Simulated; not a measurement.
**HgTe: field gradients as cell or settings change**

Aim: follow the field gradients at the nuclei of HgTe through further changes. The cell is a structure deposited in the COD. Planned: ions relaxed at fixed cell; functional r2SCAN at the relaxed positions; z stretched by -3 %, ions relaxed; z stretched by -2 %, ions relaxed.

Computed with an electronic-structure code (DFT, PBE, plane-wave PAW, default files, scalar-relativistic, frozen cores, as far as a step names no other, unless a step's input says otherwise).

1 further run of the same task is left out (it didn't finish).

## Step 1: The starting structure

Symmetry: F-43m, No. 216, cubic system. Conventional cell: a = 6.447 Å, b = 6.447 Å, c = 6.447 Å, α = 90.00°, β = 90.00°, γ = 90.00°. Hg (site symmetry -43m) has 4 Te at 2.79 Å as nearest neighbours. Te (site symmetry -43m) has 4 Hg at 2.79 Å as nearest neighbours.

Coordinates:

```xyz
2
Lattice="0.0000 3.2235 3.2235 3.2235 0.0000 3.2235 3.2235 3.2235 0.0000" Properties=species:S:1:pos:R:3 pbc="T T T"
Hg    0.0000    0.0000    0.0000
Te    1.6118    1.6118    1.6118
```

The earlier run gave: no gap over 0.1 eV on the mesh, largest force 0.000 eV/Å, pressure 4.1 GPa.

The printed gradients, by site:

```tsv
site	atoms	first shell	V_zz (10²¹ V/m²)	η	C_Q (MHz)
Hg	1	4 Te at 2.79 Å	0.00	–	0 (²⁰¹Hg)
Te	2	4 Hg at 2.79 Å	0.00	–	–
```

C_Q = eQV_zz/h, which is 24.18 MHz for Q = 1 b and V_zz = 10²¹ V/m²; η = (V_xx − V_yy)/V_zz. Nuclear quadrupole moments: year-2017 set (Pyykkö). A dash under C_Q marks elements without a common quadrupolar isotope.

## Step 2: Ions relaxed at fixed cell

input.yaml reads:

```yaml
crystal:
  lattice:
    - [0.0, 3.2235, 3.2235]
    - [3.2235, 0.0, 3.2235]
    - [3.2235, 3.2235, 0.0]
  atoms:
    - { symbol: Hg, position: [0.0, 0.0, 0.0] }
    - { symbol: Te, position: [0.25, 0.25, 0.25] }
kpoints:
  mp_grid: { grid: [13, 13, 13] }
scf:
  occupations: { method: fermi_dirac, width: 0.05 }
hamiltonian:
  xc: pbe
  pseudopotentials: { kind: paw, frozen_core: stored }
output:
  forces: true
  stress: true
  populations: true
  efg: { quadrupole_moments_barn: { Hg: 0.387 } }
relax:
  f_tol: 0.02
  max_steps: 60
```

Launch:

```bash
dft run input.yaml --threads 1 --pin off --max-ram 3072MiB --backend cpu --events-out ev --progress --plain --runs-dir out
```

Standard output:

```text
Warning: output.stress: scf.convergence.dr2_threshold = 1e-7 eV (the SCF's general default) is looser than the 2e-10 eV advised for a printed stress (1e-10 eV for each atom of the cell: 2). What an SCF threshold leaves in a stress goes as its square root, and in the free energy as the threshold itself, and one threshold admits the most on a small cell: of the crystals measured, under no hybrid functional and no lock of the moments, on runs that ended without the residual-converged pass, on stresses that held no estimate of that error, the worst erred by over 100 MPa in a component at 1e-7 eV an atom and by under 5 at 1e-10. Every solve of this run answers to scf.convergence.dr2_threshold, and the tensor of one is reported: a single SCF on the reported geometry and on this run's grids (its basis.xc_grid and basis.ecutrho_ratio typed), with scf.convergence.dr2_threshold at 2e-10 eV or tighter, prints it and tightens no other solve. Else set scf.convergence.dr2_threshold to 2e-10 eV or tighter. The threshold is an SCF's pass mark: one that does not reach it within its budget of iterations ends unconverged, or closes short of it on a stop that the run arms, and scf.convergence.dr2_threshold's page says what that costs each kind of run
Warning: RAYON_NUM_THREADS=1 ignored (pool sized by the plan → 1); use --threads N
Te, Hg: output.efg is read without spin–orbit coupling, which moves field gradients at and beside such atoms by some per cent and up to a factor of two; PAW files take it under magnetization.noncollinear and magnetization.spin_orbit
Engine: dft, x86_64-unknown-linux-gnu
Pseudopotentials: kind: paw
Pseudopotential: Hg, paw, valence charge 20, recommended cutoff 420 eV (normal), Hg.paw
Pseudopotential: Te, paw, valence charge 16, recommended cutoff 420 eV (normal), Te.paw
Functional definition: PBE
  parameter kappa = 0.804
  parameter beta = 0.06672455060314922
  exchange = pbe_x(kappa = kappa, mu = beta*pi^2/3)
  correlation = pbe_c(beta = beta)
Crystal: 2 atoms, lattice volume = 66.990 Å³
Basis set: ecut = 420 eV, 1363 PW (Γ), exchange–correlation on 64×64×64 points (8 copies of the dense FFT grid, shifted against one another)
Bands: 22, of which v1, the nominal top of the filled ones, is band 18 counted from 1 (17 counted from 0)
Symmetry: 24 space group operations
Space group: F-43m (ITA 216), of the structure as read, at distance tolerance 4.1e-5 Å
k-points: 84 of 2197 (time reversal used)
Non-local potential: Hg, projectors of the file, l = 0: 3, l = 1: 2, l = 2: 2, l = 3: 1
Non-local potential: Te, projectors of the file, l = 0: 2, l = 1: 2, l = 2: 2, l = 3: 2
PAW form: soft (Blöchl's): semilocal exchange-correlation on the pseudo side does not see the compensation charge
PAW one-centre angular grid: Hg, 590 points (default); XC on 64 Gauss nodes
PAW one-centre angular grid: Te, 590 points (default); XC on 64 Gauss nodes
Initial density: superposition of atomic densities (neutral atoms: chi_scale 0, normalization atom), corrected by the library's trained network
Initial wavefunctions: pseudopotential atomic-orbital guess
Functional: x = pbe(κ = 0.804, μ = 0.2195149727645171), c = pbe(β = 0.06672455060314922)
SCF iter   1: F=—  HF=-20793.674439 eV  |F-HF|=—  |Δ(HF+E_count)|=         —  Δρ=1.21e-3  dr2=2.12e-3  ethr=1.77e-3  ⟨swp⟩=6.1  Hψ=8819  notcnv=0
preconditioner: auto → none  [insulator: Δε(μ)=0.406 eV  Ē_g=10.655 eV  σ=0.050 eV  W_gap=0.89  n_scr=14 (ndim 8)  ℏωp=19.2 eV  f_vac=0.182  D(μ)=0.02/eV (n_scr^D=0)  ε∞_Penn≈4.3]
SCF iter   2: F=—  HF=-20793.674187 eV  |F-HF|=—  |Δ(HF+E_count)|=   2.53e-4  Δρ=5.37e-4  dr2=2.30e-4  ethr=5.90e-6  ⟨swp⟩=2.3  Hψ=3613  notcnv=0
SCF iter   3: F=—  HF=-20793.674270 eV  |F-HF|=—  |Δ(HF+E_count)|=   8.37e-5  Δρ=2.33e-4  dr2=3.45e-5  ethr=6.39e-7  ⟨swp⟩=2.0  Hψ=2549  notcnv=0
SCF iter   4: F=—  HF=-20793.674323 eV  |F-HF|=—  |Δ(HF+E_count)|=   5.27e-5  Δρ=9.07e-5  dr2=6.24e-6  ethr=9.57e-8  ⟨swp⟩=2.0  Hψ=2570  notcnv=0
SCF iter   5: F=—  HF=-20793.674338 eV  |F-HF|=—  |Δ(HF+E_count)|=   1.51e-5  Δρ=2.00e-5  dr2=2.39e-7  ethr=1.73e-8  ⟨swp⟩=2.0  Hψ=2606  notcnv=0
SCF iter   6: F=-20793.674339 eV  HF=-20793.674339 eV  |F-HF|=3.06e-8  |Δ(HF+E_count)|=   1.11e-6  Δρ=3.17e-6  dr2=7.10e-9  ethr=2.78e-10  ⟨swp⟩=5.1  Hψ=6634  notcnv=0
SCF 1 converged in 6 iterations: F = -20793.674339 eV  dr2 = 7.10e-9
relax step   1: F+E_penalty+E_count = -20793.67433930 eV  Δ(F+E_penalty+E_count) = +0.000e0 eV  max|allowed force component| = 7.864e-17 eV/Å  Δτ_max = 0.0000 Å  (6 SCF iters, accepted)
NSCF: frozen V_eff on 84 k-points
the band table was solved once a step of the walk had ended and its energy, with any forces and stress, was formed, with the checks that follow a solve (9648 applications of the Hamiltonian). They found nothing against the state; the energy, forces and stress were not computed again (output.eigenvalues in the input reference)
SCF converged after 6 iterations
Free energy (F): -20793.674339 eV
Harris-Foulkes:  -20793.674339 eV  (|F-HF|=3.06e-8)
Internal energy: -20793.674126 eV  (E = F + TS)
E sigma→0 (E₀):  -20793.674233 eV
Entropy (-TS):   -0.000213 eV (-0.107 meV/atom)
Fermi energy:    8.972448 eV
--- Per-component energies (eV) ---
  E_band       = -767.822569
  E_kinetic    = 784.843316
  E_local      = -4786.631248  (includes V_loc(G=0)·N_el)
  E_nonlocal   = -237.961738
  E_hartree    = 2329.763506
  E_xc         = -345.000938
  E_vxc        = -366.849633  (∫ρ·V_xc dr)
  E_paw        = -14606.639134  (= ΣΔE_a)
  E_vpaw       = -820.754019  (= ΣTr[D̂ρ^β])
  E_aug_tail   = 0.000719  (compensation charges beyond the density's cutoff)
  E_ewald      = -3932.048609
  E_smearing   = -0.000213  (= −TS)
  E_closure    = 0.000000  (closes the sum)
  Σ components = -20793.674339   (vs F -20793.674339, Δ=0.00e0)
--- Forces (eV/Å), atoms counted from 1 ---
  atom   1  Hg     0.00000000    -0.00000000    -0.00000000
  atom   2  Te    -0.00000000     0.00000000     0.00000000
  max |Σ_I F_I| component: 8.33e-17 eV/Å
--- Stress (GPa, compression-positive) ---
        4.062564      -0.000000      -0.000000
       -0.000000       4.062564       0.000000
       -0.000000       0.000000       4.062564
  P = ⅓ Tr σ = 4.0626 GPa (40.626 kbar)
--- PAW observables at the nuclei: V_zz in 10²¹ V/m², potentials from the cell's mean, atoms counted from 1 ---
  atom   1  Hg V_zz =    -0.000000   η = 0.0000   by run symmetry: forbidden   C_q = -0.0000 MHz
            electrostatic potential = -16788.764774 V   contact ρ = none
  atom   2  Te V_zz =    -0.000000   η = 0.0000   by run symmetry: forbidden
            electrostatic potential = -8647.875425 V   contact ρ = none
--- Band table (eV; the first three rows and the last of 84) ---
  k-point 0: bands = ["-106.0688", "-54.5266", "-54.5266", "-54.5266", "-27.8947", "-27.8947", "-27.8947", "-27.8864", "-27.8864", "-3.1779", "1.4692", "1.4692", "1.4692", "2.0093", "2.0093", "8.1655", "8.8646", "8.8646", "8.8646", "13.0986", "13.0986", "13.0986"]
  k-point 1: bands = ["-106.0688", "-54.5266", "-54.5266", "-54.5266", "-27.8947", "-27.8947", "-27.8947", "-27.8864", "-27.8864", "-3.1475", "1.4778", "1.4778", "1.4792", "2.0083", "2.0083", "7.5810", "8.7930", "8.7930", "9.2754", "13.0165", "13.1948", "13.1948"]
  k-point 2: bands = ["-106.0688", "-54.5267", "-54.5266", "-54.5266", "-27.8948", "-27.8947", "-27.8947", "-27.8863", "-27.8863", "-3.0616", "1.5012", "1.5012", "1.5160", "2.0066", "2.0066", "6.6681", "8.6079", "8.6079", "9.6480", "13.0998", "13.4319", "13.4319"]
  k-point 83: bands = ["-106.0688", "-54.5267", "-54.5267", "-54.5267", "-27.8951", "-27.8947", "-27.8942", "-27.8863", "-27.8860", "-2.4009", "1.6922", "1.7394", "1.9437", "1.9843", "2.6060", "3.3457", "6.0883", "6.4286", "11.9468", "13.3918", "14.1602", "15.2850"]
--- Relaxed structure (1 steps of the walk, 1 accepted, 0 SCFs on fresh bases) ---
  F+E_penalty+E_count = -20793.67433930 eV   max|allowed force component| = 7.864e-17 eV/Å
  atoms:
    - { symbol: Hg, position: [0.0, 0.0, 0.0] }
    - { symbol: Te, position: [0.24999999999999997, 0.24999999999999997, 0.24999999999999997] }
--- Löwdin populations: 2 sites ---
  site symbol       q [e]
     0     Hg     19.0198
     1     Te     16.7329
  spilling = 0.006870 (of n_electrons = 36.000000)
```

Run time: 28 s. Hardware: 1 thread of Intel Xeon at 2.50GHz (Skylake/Cascade Lake), shared host; peak memory 0.47 GiB.

No atom moved: the forces were under the tolerance from the start.

The run ends with no gap over 0.1 eV on the mesh, largest force 0.000 eV/Å, pressure 4.1 GPa.

Against step 1 (V_zz in 10²¹ V/m²):

```
site  atoms  V_zz, step 1  V_zz, step 2  η, step 1  η, step 2
  Hg      1          0.00          0.00          –          –
  Te      2          0.00          0.00          –          –
```

Site by site (atoms counted from 1):

| site | atoms | first shell | V_zz (10²¹ V/m²) | η | C_Q (MHz) |
| --- | --- | --- | --- | --- | --- |
| Hg | 1 | 4 Te at 2.79 Å | 0.00 | – | 0 (²⁰¹Hg) |
| Te | 2 | 4 Hg at 2.79 Å | 0.00 | – | – |

## Step 3: Functional r2SCAN at the relaxed positions

Edit input.yaml of step 2 so:

```diff
@@ -13,3 +13,3 @@
 hamiltonian:
-  xc: pbe
+  xc: r2scan
   pseudopotentials: { kind: paw, frozen_core: stored }
@@ -20,4 +20,5 @@
   efg: { quadrupole_moments_barn: { Hg: 0.387 } }
-relax:
-  f_tol: 0.02
-  max_steps: 60
+  write_density: true
+  write_potential: true
+  elf: true
+  volumetric_format: npy
```

Launch:

```bash
dft run input.yaml --threads 1 --pin off --max-ram 3072MiB --backend cpu --events-out ev --progress --plain --runs-dir out
```

Standard output:

```text
Warning: RAYON_NUM_THREADS=1 ignored (pool sized by the plan → 1); use --threads N
Te, Hg: output.efg is read without spin–orbit coupling, which moves field gradients at and beside such atoms by some per cent and up to a factor of two; PAW files take it under magnetization.noncollinear and magnetization.spin_orbit
[... 2 set-up lines as earlier in the session ...]
Pseudopotential: Hg, paw, valence charge 20, recommended cutoff 500 eV (meta_gga), Hg.paw
Pseudopotential: Te, paw, valence charge 16, recommended cutoff 500 eV (meta_gga), Te.paw
Functional definition: r2SCAN
  parameter k0 = 0.174
  parameter k1 = 0.065
  parameter a1 = 4.9479
  exchange = r2scan_x(k0 = k0, k1 = k1, a1 = a1)
  correlation = r2scan_c
Crystal: 2 atoms, lattice volume = 66.990 Å³
Basis set: ecut = 500 eV, 1687 PW (Γ), exchange–correlation on 144×144×144 points (64 copies of the dense FFT grid, shifted against one another)
Bands: 22, of which v1, the nominal top of the filled ones, is band 18 counted from 1 (17 counted from 0)
[... 2 set-up lines as earlier in the session ...]
k-points: 84 of 2197 (time reversal used)
[... 3 set-up lines as earlier in the session ...]
PAW frozen core: Hg, as the file was generated: the input asks for it (`frozen_core: stored`)
PAW frozen core: Te, as the file was generated: the input asks for it (`frozen_core: stored`)
PAW one-centre angular grid: Hg, 590 points (default); XC on 160 Gauss nodes
PAW one-centre angular grid: Te, 590 points (default); XC on 160 Gauss nodes
[... 2 set-up lines as earlier in the session ...]
Functional: x = r2scan, c = r2scan; τ floored in thin density (d = 2e-4 eV/Å³)
SCF iter   1: F=—  HF=-20823.011077 eV  |F-HF|=—  |Δ(HF+E_count)|=         —  Δρ=6.03e-3  dr2=2.16e-2  dr2_τ=1.52e-2  ethr=1.77e-3  ⟨swp⟩=6.1  Hψ=8844  notcnv=0
preconditioner: auto → none  [insulator: Δε(μ)=0.556 eV  Ē_g=11.279 eV  σ=0.050 eV  W_gap=0.89  n_scr=14 (ndim 8)  ℏωp=19.2 eV  f_vac=0.182  D(μ)=0.02/eV (n_scr^D=0)  ε∞_Penn≈3.9]
SCF iter   2: F=—  HF=-20823.011074 eV  |F-HF|=—  |Δ(HF+E_count)|=   2.41e-6  Δρ=2.87e-3  dr2=3.24e-3  dr2_τ=1.40e-3  ethr=5.99e-5  ⟨swp⟩=2.9  Hψ=4214  notcnv=0
SCF iter   3: F=—  HF=-20823.010630 eV  |F-HF|=—  |Δ(HF+E_count)|=   4.44e-4  Δρ=1.51e-3  dr2=4.12e-4  dr2_τ=7.81e-5  ethr=8.99e-6  ⟨swp⟩=2.0  Hψ=2520  notcnv=0
SCF iter   4: F=—  HF=-20823.010825 eV  |F-HF|=—  |Δ(HF+E_count)|=   1.95e-4  Δρ=1.32e-4  dr2=7.06e-6  dr2_τ=1.66e-6  ethr=1.14e-6  ⟨swp⟩=2.0  Hψ=2605  notcnv=0
SCF iter   5: F=—  HF=-20823.010823 eV  |F-HF|=—  |Δ(HF+E_count)|=   1.75e-6  Δρ=2.62e-5  dr2=2.10e-7  dr2_τ=2.09e-8  ethr=1.96e-8  ⟨swp⟩=2.0  Hψ=3025  notcnv=0
SCF iter   6: F=-20823.010823 eV  HF=-20823.010823 eV  |F-HF|=1.34e-8  |Δ(HF+E_count)|=   2.87e-7  Δρ=8.71e-6  dr2=1.86e-8  dr2_τ=3.43e-9  ethr=2.78e-10  ⟨swp⟩=11.4  Hψ=13837  notcnv=0
SCF 1 converged in 6 iterations: F = -20823.010823 eV  dr2 = 1.86e-8
SCF converged after 6 iterations
Free energy (F): -20823.010823 eV
Harris-Foulkes:  -20823.010823 eV  (|F-HF|=1.34e-8)
Internal energy: -20823.010620 eV  (E = F + TS)
E sigma→0 (E₀):  -20823.010722 eV
Entropy (-TS):   -0.000203 eV (-0.102 meV/atom)
Fermi energy:    8.739157 eV
--- Per-component energies (eV) ---
  E_band       = -803.502547
  E_kinetic    = 784.160076
  E_local      = -4790.339640  (includes V_loc(G=0)·N_el)
  E_nonlocal   = -236.017926
  E_hartree    = 2332.401345
  E_xc         = -323.248649
  E_vxc        = -401.605091  (∫ρ·V_xc dr)
  E_paw        = -14657.917562  (= ΣΔE_a)
  E_vpaw       = -851.530059  (= ΣTr[D̂ρ^β])
  E_aug_tail   = 0.000344  (compensation charges beyond the density's cutoff)
  E_vtau       = 27.030353  (kinetic-family band-sum trace: ∫τ·v_τ [+ j·A + Jᵃ·Aᵃ] dr)
  E_ewald      = -3932.048609
  E_smearing   = -0.000203  (= −TS)
  E_closure    = 0.000000  (closes the sum)
  Σ components = -20823.010823   (vs F -20823.010823, Δ=0.00e0)
--- Forces (eV/Å), atoms counted from 1 ---
  atom   1  Hg     0.00000000     0.00000000    -0.00000000
  atom   2  Te    -0.00000000     0.00000000     0.00000000
  max |Σ_I F_I| component: 1.02e-16 eV/Å
--- Stress (GPa, compression-positive) ---
        2.686457       0.000000      -0.000000
       -0.000000       2.686457       0.000000
       -0.000000       0.000000       2.686457
  P = ⅓ Tr σ = 2.6865 GPa (26.865 kbar)
--- PAW observables at the nuclei: V_zz in 10²¹ V/m², potentials from the cell's mean, atoms counted from 1 ---
  atom   1  Hg V_zz =    -0.000000   η = 0.0000   by run symmetry: forbidden   C_q = -0.0000 MHz
            electrostatic potential = -16788.806815 V   contact ρ = none
  atom   2  Te V_zz =    -0.000000   η = 0.0000   by run symmetry: forbidden
            electrostatic potential = -8647.655386 V   contact ρ = none
--- Band table (eV; the first three rows and the last of 84) ---
  k-point 0: bands = ["-108.6731", "-56.5028", "-56.5028", "-56.5028", "-28.9434", "-28.9434", "-28.9434", "-28.9320", "-28.9320", "-3.8281", "0.9306", "0.9306", "0.9306", "1.5097", "1.5097", "8.2494", "8.6322", "8.6322", "8.6322", "13.2019", "13.2019", "13.2019"]
  k-point 1: bands = ["-108.6731", "-56.5029", "-56.5028", "-56.5028", "-28.9435", "-28.9434", "-28.9434", "-28.9320", "-28.9320", "-3.7961", "0.9397", "0.9397", "0.9422", "1.5087", "1.5087", "7.4945", "8.5588", "8.5588", "9.2056", "13.1083", "13.3012", "13.3012"]
  k-point 2: bands = ["-108.6731", "-56.5029", "-56.5029", "-56.5029", "-28.9435", "-28.9434", "-28.9434", "-28.9320", "-28.9320", "-3.7057", "0.9644", "0.9644", "0.9837", "1.5071", "1.5071", "6.4911", "8.3683", "8.3683", "9.6420", "13.1865", "13.5460", "13.5460"]
  k-point 83: bands = ["-108.6731", "-56.5030", "-56.5029", "-56.5029", "-28.9439", "-28.9435", "-28.9429", "-28.9319", "-28.9316", "-3.0106", "1.1722", "1.2190", "1.4405", "1.4843", "2.1447", "2.9623", "5.7658", "6.1142", "11.9730", "13.4254", "14.3443", "15.4186"]
--- Löwdin populations: 2 sites ---
  site symbol       q [e]
     0     Hg     18.9945
     1     Te     16.7636
  spilling = 0.006721 (of n_electrons = 36.000000)
```

Run time: 61 s. Hardware: 1 thread of Intel Xeon at 2.50GHz (Skylake/Cascade Lake), shared host; peak memory 0.65 GiB.

State: no gap over 0.1 eV on the mesh, largest force 0.000 eV/Å, pressure 2.7 GPa.

Beside the values of step 2 (V_zz in 10²¹ V/m²):

| site | atoms | V_zz, PBE, rigid cores | V_zz, r2SCAN, rigid cores | η, PBE, rigid cores | η, r2SCAN, rigid cores |
| --- | --- | --- | --- | --- | --- |
| Hg | 1 | 0.00 | 0.00 | – | – |
| Te | 2 | 0.00 | 0.00 | – | – |

Axes a, b and c in the maps are those of this run's conventional cell (a, b, c = 6.447, 6.447, 6.447 Å).

Density in a lattice plane of the grid's cell (edges 6.45 and 6.45 Å, at 0.000 of the third edge), which holds Hg.

Ten even steps from '0' (0.01 e/Å³) to '9' (17.28 e/Å³):
```
753000000000000000000035
221000000000000000000012
000000000000000000000000
000000000000000000000000
000000000000000000000000
000000000000000000000000
000000000000000000000000
000000000012221000000000
000000000035753000000000
000000000147974100000000
000000000035753000000000
000000000012221000000000
000000000000000000000000
000000000000000000000000
000000000000000000000000
000000000000000000000000
000000000000000000000000
221000000000000000000012
753000000000000000000035
974100000000000000000147
```
Columns run along the first of these edges and rows up along the second, over one cell in 24 and 20 even steps from the bottom left corner. Atoms in the plane (fractional): Hg at (0.00, 0.00), Hg at (0.50, 0.50).

ELF in the same plane.

Ten even steps from ' ' (0.01) to '@' (0.78):
```
####**++--::::..                  ..::::--++**##
****++==--::::::....          ....::::::--==++**
====--------==----::..      ..::----==--------==
--::::----==++++==--....  ....--==++++==----::::
..::::--==++**++==--::::..::::--==++**++==--::::
  ....--==++++==----::::--::::----==++++==--....
    ..::----==--------======--------==----::..  
      ....::::::--==++******++==--::::::....    
          ..::::--++**######**++--::::..        
          ....::--++**%%@@%%**++--::....        
          ..::::--++**######**++--::::..        
      ....::::::--==++******++==--::::::....    
    ..::----==--------======--------==----::..  
  ....--==++++==----::::--::::----==++++==--....
..::::--==++**++==--::::..::::--==++**++==--::::
--::::----==++++==--....  ....--==++++==----::::
====--------==----::..      ..::----==--------==
****++==--::::::....          ....::::::--==++**
####**++--::::..                  ..::::--++**##
@@%%**++--::....                  ....::--++**%%
```
Columns run along the first of these edges and rows up along the second, over one cell in 24 and 20 even steps from the bottom left corner. Atoms in the plane (fractional): Hg at (0.00, 0.00), Hg at (0.50, 0.50).

Both are smooth fields of the valence electrons: close to the nuclei they are not physical.

Maxima of ELF outside the ion cores: 0.63 beside Te, off the lines to its neighbours, 1.3 Å from Te.

(Continued in part 2 of 2.)
